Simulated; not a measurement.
# AsBr− (doublet): the correlation ladder at distance As1–Br2 = 2.632 Å, aug-cc-pVDZ, part 2 of 2

Gaussian basis; aug-cc-pVDZ, core rule «outside noble gas», up to 28 orbitals frozen.

## Step 12: CASSCF and MRCISD+Q(relaxed), 13 electrons in 8 orbitals

File in.yaml:

```yaml
crystal:
  periodic: [false, false, false]
  atoms:
    - {symbol: As, position_ang: [0.000000, 0.000000, 0.000000]}
    - {symbol: Br, position_ang: [0.000000, 0.000000, 2.632000]}
basis:
  gaussian: {orbitals: aug-cc-pVDZ}
total_charge: -1
magnetization: {spin_polarized: false, initial_magnetization: 1}
correlation: {method: fic_mrcisd_q_relaxed, electrons: outside_noble_gas, active_space: {window: {electrons: 13, orbitals: 8}, shells: [{species: As, l: s, shell: 4}, {species: As, l: p, shell: 4}, {species: Br, l: s, shell: 4}, {species: Br, l: p, shell: 4}]}}
```

Started as:

```bash
> dft run in.yaml --threads 1 --pin off --events-out ev --progress --plain --max-ram 2393MiB
```

Standard output, cut to the lines that bear on the results:

```text
Functional definition: HF
  name "HF"
  cite "Fock, Z. Phys. 61, 126 (1930) doi:10.1007/BF01340294"
  parent pbe
[...]
1269 factors; integrals over basis functions are off by at most 1.6e-7 eV
[...]
mean field -130794.25955307 eV, -4806.6003830421 hartree, gradient 1.8e-6 eV, S^2 0.750000; 7 other end points of the search recorded, 0 dependent functions left out
reference -130794.25955307 eV, -4806.6003830421 hartree; 35, 34 occupied and 37, 38 virtual orbitals, 1269 factors
state -130794.68470697 eV, -4806.6160071595 hartree
contracted CI cycle   1: correlation -0.00000000 eV, -0.0000000000 hartree, residual 1.79e1 eV
contracted CI cycle   2: correlation -5.44655155 eV, -0.2001570776 hartree, residual 3.18e0 eV
contracted CI cycle   3: correlation -5.64877723 eV, -0.2075887343 hartree, residual 7.95e-1 eV
contracted CI cycle   4: correlation -5.66108865 eV, -0.2080411706 hartree, residual 3.07e-1 eV
contracted CI cycle   5: correlation -5.66301096 eV, -0.2081118142 hartree, residual 1.06e-1 eV
contracted CI cycle   6: correlation -5.66323555 eV, -0.2081200678 hartree, residual 4.13e-2 eV
contracted CI cycle   7: correlation -5.66327188 eV, -0.2081214029 hartree, residual 1.51e-2 eV
contracted CI cycle   8: correlation -5.66327716 eV, -0.2081215969 hartree, residual 5.61e-3 eV
contracted CI cycle   9: correlation -5.66327800 eV, -0.2081216279 hartree, residual 2.36e-3 eV
contracted CI cycle  10: correlation -5.66327812 eV, -0.2081216324 hartree, residual 7.82e-4 eV
state -130794.68470697 eV, -4806.6160071595 hartree; corrected -130801.00255279 eV, -4806.8481837112 hartree
Total energy: -130801.00255279 eV, -4806.8481837112 hartree
Checks for a lower state left out: starts, orbital_swaps
```

Run time: 8 s. Hardware: 1 thread of AMD EPYC 9R45, shared host.

From the report: 56 determinants; active occupations 2.00, 2.00, 2.00, 2.00, 1.99, 1.97, 1.00, 0.04.

## Step 13: CASSCF and NEVPT2, 13 electrons in 8 orbitals

File in.yaml:

```yaml
crystal:
  periodic: [false, false, false]
  atoms:
    - {symbol: As, position_ang: [0.000000, 0.000000, 0.000000]}
    - {symbol: Br, position_ang: [0.000000, 0.000000, 2.632000]}
basis:
  gaussian: {orbitals: aug-cc-pVDZ}
total_charge: -1
magnetization: {spin_polarized: false, initial_magnetization: 1}
correlation: {method: sc_nevpt2, electrons: outside_noble_gas, active_space: {window: {electrons: 13, orbitals: 8}, shells: [{species: As, l: s, shell: 4}, {species: As, l: p, shell: 4}, {species: Br, l: s, shell: 4}, {species: Br, l: p, shell: 4}]}}
```

Launched as before.

Standard output, cut to the lines that bear on the results:

```text
Functional definition: HF
  name "HF"
  cite "Fock, Z. Phys. 61, 126 (1930) doi:10.1007/BF01340294"
  parent pbe
[...]
1269 factors; integrals over basis functions are off by at most 1.6e-7 eV
[...]
mean field -130794.25955307 eV, -4806.6003830421 hartree, gradient 1.8e-6 eV, S^2 0.750000; 7 other end points of the search recorded, 0 dependent functions left out
reference -130794.25955307 eV, -4806.6003830421 hartree; 35, 34 occupied and 37, 38 virtual orbitals, 1269 factors
state -130794.68470697 eV, -4806.6160071595 hartree
state -130794.68470697 eV, -4806.6160071595 hartree; corrected -130799.60019695 eV, -4806.7966480844 hartree
Total energy: -130799.60019695 eV, -4806.7966480844 hartree
Checks for a lower state left out: starts, orbital_swaps
```

Run time: 6.5 s. Hardware: 1 thread of AMD EPYC 9R45, shared host.

From the report: 56 determinants; active occupations 2.00, 2.00, 2.00, 2.00, 1.99, 1.97, 1.00, 0.04.

## Step 14: How many determinants matter

Natural occupations of the CASSCF valence state about the gap (report; correlated orbitals 3 to 8): 1.998, 1.998, 1.995, 1.966, 1.002, 0.042. The count of effectively unpaired electrons, Σ n²(2 − n)², is 1.01; a single determinant of this spin has 1.

## Step 15: Misses and costs

The yardstick is UCCSDT(Q), where the cluster series has nearly closed. Rows without a time come out of other runs: HF, MP2 and CCSD of CCSD(T), CCSDT of CCSDT(Q), CASSCF and MRCISD of the multireference runs.

Differences are taken before rounding.

| method | energy from the lowest RHF (kcal/mol) | from UCCSDT(Q) (kcal/mol) | time |
| --- | --- | --- | --- |
| RHF | 0.00 | +157.55 |  |
| UHF | -2.94 | +154.61 |  |
| RMP2 | -135.10 | +22.45 |  |
| UMP2 | -132.73 | +24.82 |  |
| CISD | -137.19 | +20.36 | 9 s |
| RCCSD | -151.30 | +6.25 |  |
| UCCSD | -151.19 | +6.36 |  |
| RCCSD(T) | -156.41 | +1.14 | 14 s |
| UCCSD(T) | -156.27 | +1.28 | 34 s |
| BCCD(T) | -156.41 | +1.14 | 15 s |
| RCCSDT | -157.07 | +0.47 |  |
| UCCSDT | -157.08 | +0.47 |  |
| RCCSDT(Q) | -157.48 | +0.07 | 59 s |
| UCCSDT(Q) | -157.55 | 0 | 2.3 min |
| CASSCF pair | -7.00 | +150.55 |  |
| NEVPT2 pair | -136.80 | +20.75 | 17 s |
| MRCISD pair | -139.19 | +18.36 |  |
| MRCISD+Q pair | -155.01 | +2.54 | 18 s |
| CASSCF valence | -9.80 | +147.74 |  |
| NEVPT2 valence | -123.16 | +34.39 | 6.5 s |
| MRCISD valence | -140.24 | +17.30 |  |
| MRCISD+Q valence | -155.27 | +2.28 | 7.5 s |
| MRCISD+Q(relaxed) valence | -155.50 | +2.05 | 8 s |

Among the levels timed on like hardware and quicker than the yardstick, those that no quicker one beats, quickest first: NEVPT2 valence (6.5 s, +34.39 kcal/mol); MRCISD+Q valence (7.5 s, +2.28 kcal/mol); MRCISD+Q(relaxed) valence (8 s, +2.05 kcal/mol); RCCSD(T) (14 s, +1.14 kcal/mol); RCCSDT(Q) (59 s, +0.07 kcal/mol).

## Step 16: What came out

This closing draws on all 2 parts.

```
                         quantity                      value
   UCCSDT(Q) below the RHF energy                 -6.8319 eV
              RMP2 from UCCSDT(Q)            +22.45 kcal/mol
              UMP2 from UCCSDT(Q)            +24.82 kcal/mol
             RCCSD from UCCSDT(Q)             +6.25 kcal/mol
          RCCSD(T) from UCCSDT(Q)             +1.14 kcal/mol
          UCCSD(T) from UCCSDT(Q)             +1.28 kcal/mol
         RCCSDT(Q) from UCCSDT(Q)             +0.07 kcal/mol
       NEVPT2 pair from UCCSDT(Q)            +20.75 kcal/mol
     MRCISD+Q pair from UCCSDT(Q)             +2.54 kcal/mol
    NEVPT2 valence from UCCSDT(Q)            +34.39 kcal/mol
levels within 1 kcal/mol (43 meV)  RCCSDT, UCCSDT, RCCSDT(Q)
                    T1 diagnostic                      0.020
   effectively unpaired electrons                       1.01
```

In words: RCCSD(T) lands +1.14 kcal/mol from the yardstick (0.7 % of the correlation energy). One determinant dominates. Of the multireference levels listed MRCISD+Q(relaxed) valence comes nearest in total energy (+2.05 kcal/mol), which doesn't show that its space is the better one. These misses are within one basis, not against nature; the frozen cores of restricted and unrestricted runs differ, which can shift their rows.

For cost: RCCSDT(Q) gets within 0.07 kcal/mol in 59 s, where UCCSDT(Q) took 2.3 min; the quickest level in the cost chart, NEVPT2 valence, takes 6.5 s and misses by 34.39 kcal/mol.
